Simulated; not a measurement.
# HBrCl (doublet): one geometry, many settings at distance Br1–H2 along a hydrogen transfer = 2.072 Å

What do other methods and options give for HBrCl (doublet) at this geometry, and how long do they take?

Computed with an electronic-structure code, Gaussian basis. Level: the settings change from run to run.

11 further runs of the same task are left out: 1 for a mislabelled method, 10 that didn't finish.

## Step 1: The system

The geometry derives from fragments relaxed apart (PBE0/def2-TZVP) and kept rigid, so it is no stationary point. A hydrogen atom is moved between rigid fragments. No spin-orbit coupling is included. The filled d shell of Br may be among the frozen orbitals whatever the setting's name suggests; the logs give the count.

3 atoms, charge 0, spin multiplicity 2.

Atoms are counted from 1 here; the program's logs count them from 0.

Bond lengths: H2–Cl3 1.459 Å.

## Step 2: MP2 on UHF/cc-pVDZ

File in.yaml:

```yaml
crystal:
  periodic: [false, false, false]
  atoms:
    - {symbol: Br, position_ang: [0.000000, 0.000000, -1.867667]}
    - {symbol: H, position_ang: [0.000000, 0.000000, 0.204333]}
    - {symbol: Cl, position_ang: [0.000000, 0.000000, 1.663333]}
basis:
  gaussian: {orbitals: cc-pVDZ}
magnetization: {spin_polarized: true, initial_magnetization: 1}
correlation: {method: mp2, electrons: outside_noble_gas}
output: {forces: true}
```

Launch:

```bash
dft run in.yaml --threads 1 --pin off --events-out ev --progress --plain --max-ram 2393MiB
```

Log:

```text
Functional definition: HF
  name "HF"
  cite "Fock, Z. Phys. 61, 126 (1930) doi:10.1007/BF01340294"
  parent pbe
  exchange = exact_x
  correlation = 0
553 factors; integrals over basis functions are off by at most 1.7e-3 eV
mean field evaluation 1: about -82515.8591 eV, gradient 1.0e1 eV
mean field evaluation 2: about -82515.8596 eV, gradient 1.0e1 eV
mean field evaluation 4: about -82516.7361 eV, gradient 1.1e0 eV
mean field evaluation 8: about -82516.7578 eV, gradient 1.7e-3 eV
mean field evaluation 16: about -82516.7578 eV, gradient 1.5e-5 eV
mean field evaluation 32: about -82514.3181 eV, gradient 2.9e-6 eV
mean field evaluation 64: about -82514.9260 eV, gradient 2.7e0 eV
mean field evaluation 96: about -82516.6895 eV, gradient 2.6e0 eV
mean field -82516.75778871 eV, -3032.4349168677 hartree, gradient 3.5e-6 eV, S^2 0.756155; 13 other end points of the search recorded, 0 dependent functions left out
19 core orbitals not correlated: weight in the atoms' cores, before any rotation towards them, 1.000 or more for the frozen orbitals, at most 0.000 for the correlated occupied ones
reference -82516.75778871 eV, -3032.4349168677 hartree; 8, 7 occupied and 23, 24 virtual orbitals, 553 factors
second order -6.68989680 eV of doubles, -0.00000000 eV of singles
the calculation of the forces begins
Total energy: -82523.44768551 eV, -3032.6807660405 hartree
Atom 0 at     0.000000     0.000000    -1.867667 Å, force    -0.000000     0.000000    -0.596115 eV/Å
Atom 1 at     0.000000     0.000000     0.204333 Å, force    -0.000000     0.000000     3.552905 eV/Å
Atom 2 at     0.000000     0.000000     1.663333 Å, force     0.000000    -0.000000    -2.956791 eV/Å
Dipole moment:     0.000000    -0.000000    -0.637198 e Å
```

Wall time 5.5 s (1 thread of Intel Xeon Platinum 8488C, shared host).

From the report: ⟨S²⟩ of the determinant 0.756 (pure doublet: 0.75).

## Step 3: BCCD on ROHF/def2-mTZVP

File in.yaml:

```yaml
crystal:
  periodic: [false, false, false]
  atoms:
    - {symbol: Br, position_ang: [0.000000, 0.000000, -1.867667]}
    - {symbol: H, position_ang: [0.000000, 0.000000, 0.204333]}
    - {symbol: Cl, position_ang: [0.000000, 0.000000, 1.663333]}
basis:
  gaussian: {orbitals: def2-mTZVP}
magnetization: {spin_polarized: false, initial_magnetization: 1}
correlation: {method: bccd, electrons: outside_noble_gas}
accuracy: high
```

Same command.

Log, cut to the lines that bear on the results:

```text
Functional definition: HF
  name "HF"
  cite "Fock, Z. Phys. 61, 126 (1930) doi:10.1007/BF01340294"
  parent pbe
[...]
911 factors; integrals over basis functions are off by at most 8.6e-9 eV
[...]
mean field -82517.32354006 eV, -3032.4557078464 hartree, gradient 1.6e-8 eV, S^2 0.750000; 13 other end points of the search recorded, 0 dependent functions left out
[...]
determinant -82517.32354006 eV, -3032.4557078464 hartree, with singles and doubles -82525.23762349 eV, -3032.7465450483 hartree
determinant -82517.12603536 eV, -3032.4484496826 hartree, with singles and doubles -82525.12711394 eV, -3032.7424838970 hartree
determinant -82514.95137772 eV, -3032.3685324884 hartree, with singles and doubles -82522.90140404 eV, -3032.6606905668 hartree
determinant -82517.32354006 eV, -3032.4557078464 hartree, with singles and doubles -82525.24232591 eV, -3032.7467178588 hartree
determinant -82517.12603536 eV, -3032.4484496826 hartree, with singles and doubles -82525.13433039 eV, -3032.7427490965 hartree
19 core orbitals not correlated: weight in the atoms' cores, before any rotation towards them, 1.000 or more for the frozen orbitals, at most 0.000 for the correlated occupied ones
reference -82517.32354006 eV, -3032.4557078464 hartree; 8, 7 occupied and 34, 35 virtual orbitals, 911 factors
second order -7.06488802 eV of doubles, -0.07010255 eV of singles
cycle   1  -7.91890060 eV  change   -1.1e-4 eV  update   1.0e-3
[...]
cycle  18  -7.91836531 eV  change   5.4e-10 eV  update   1.5e-9
Total energy: -82525.24190537 eV, -3032.7467024043 hartree
```

Wall time 16 s (1 thread of Intel Xeon Platinum 8488C, shared host).

From the report: correlation -7.9184 eV; largest double amplitude 0.05.

## Step 4: BCCD on UHF/cc-pVDZ

File in.yaml:

```yaml
crystal:
  periodic: [false, false, false]
  atoms:
    - {symbol: Br, position_ang: [0.000000, 0.000000, -1.867667]}
    - {symbol: H, position_ang: [0.000000, 0.000000, 0.204333]}
    - {symbol: Cl, position_ang: [0.000000, 0.000000, 1.663333]}
basis:
  gaussian: {orbitals: cc-pVDZ}
magnetization: {spin_polarized: true, initial_magnetization: 1}
correlation: {method: bccd, electrons: valence}
output: {forces: true}
```

Same command.

Log, cut to the lines that bear on the results:

```text
Functional definition: HF
  name "HF"
  cite "Fock, Z. Phys. 61, 126 (1930) doi:10.1007/BF01340294"
  parent pbe
[...]
553 factors; integrals over basis functions are off by at most 1.7e-3 eV
[...]
mean field -82516.75778871 eV, -3032.4349168677 hartree, gradient 3.5e-6 eV, S^2 0.756155; 13 other end points of the search recorded, 0 dependent functions left out
determinant -82516.75778871 eV, -3032.4349168677 hartree, with singles and doubles -82524.55400103 eV, -3032.7214223862 hartree
determinant -82516.57234692 eV, -3032.4281020077 hartree, with singles and doubles -82524.43161206 eV, -3032.7169246744 hartree
determinant -82514.31813555 eV, -3032.3452612677 hartree, with singles and doubles -82522.11542774 eV, -3032.6318064704 hartree
determinant -82516.75778871 eV, -3032.4349168677 hartree, with singles and doubles -82524.55406282 eV, -3032.7214246567 hartree
determinant -82516.57234692 eV, -3032.4281020077 hartree, with singles and doubles -82524.43165718 eV, -3032.7169263326 hartree
14 core orbitals not correlated: weight in the atoms' cores, before any rotation towards them, 1.000 or more for the frozen orbitals, at most 0.000 for the correlated occupied ones
reference -82516.75778871 eV, -3032.4349168677 hartree; 13, 12 occupied and 23, 24 virtual orbitals, 553 factors
second order -7.02980300 eV of doubles, -0.00000000 eV of singles
cycle   1  -7.79341774 eV  change    2.9e-3 eV  update   1.8e-3
[...]
cycle  12  -7.79290267 eV  change    1.0e-8 eV  update   5.9e-8
[...]
Total energy: -82524.55069138 eV, -3032.7213007586 hartree
Atom 0 at     0.000000     0.000000    -1.867667 Å, force     0.000000     0.000000    -0.689671 eV/Å
Atom 1 at     0.000000     0.000000     0.204333 Å, force     0.000000    -0.000000     3.583257 eV/Å
Atom 2 at     0.000000     0.000000     1.663333 Å, force    -0.000000    -0.000000    -2.893586 eV/Å
Dipole moment:     0.000000    -0.000000    -0.610818 e Å
```

Wall time 16 s (1 thread of Intel Xeon Platinum 8488C, shared host).

From the report: ⟨S²⟩ of the determinant 0.756 (pure doublet: 0.75); correlation -7.7929 eV; largest double amplitude 0.06.

## Step 5: The runs in one table

Where basis and cores are those of an earlier UCCSDT(Q)/cc-pVDZ run (-82524.3868 eV), and the state is the same kind, the miss against it is given.

```csv
level,correlated,functions,energy (eV),from UCCSDT(Q) (meV),time
MP2 on UHF/cc-pVDZ,outside noble gas,50,-82523.4477,939.1,5.5 s
BCCD on ROHF/def2-mTZVP,outside noble gas,61,-82525.2419,,16 s
BCCD on UHF/cc-pVDZ,valence,50,-82524.5507,,16 s
```

## Step 6: Results

| quantity | value |
| --- | --- |
| runs | 3 |
| quickest | MP2 on UHF/cc-pVDZ, 5.5 s |
| slowest | BCCD on ROHF/def2-mTZVP, 16 s |

In words: Total energies in different bases, with other cores or another treatment of relativity can't be set against each other. BCCD on ROHF/def2-mTZVP took 3 times as long as MP2 on UHF/cc-pVDZ; the jobs differ in more than the method.
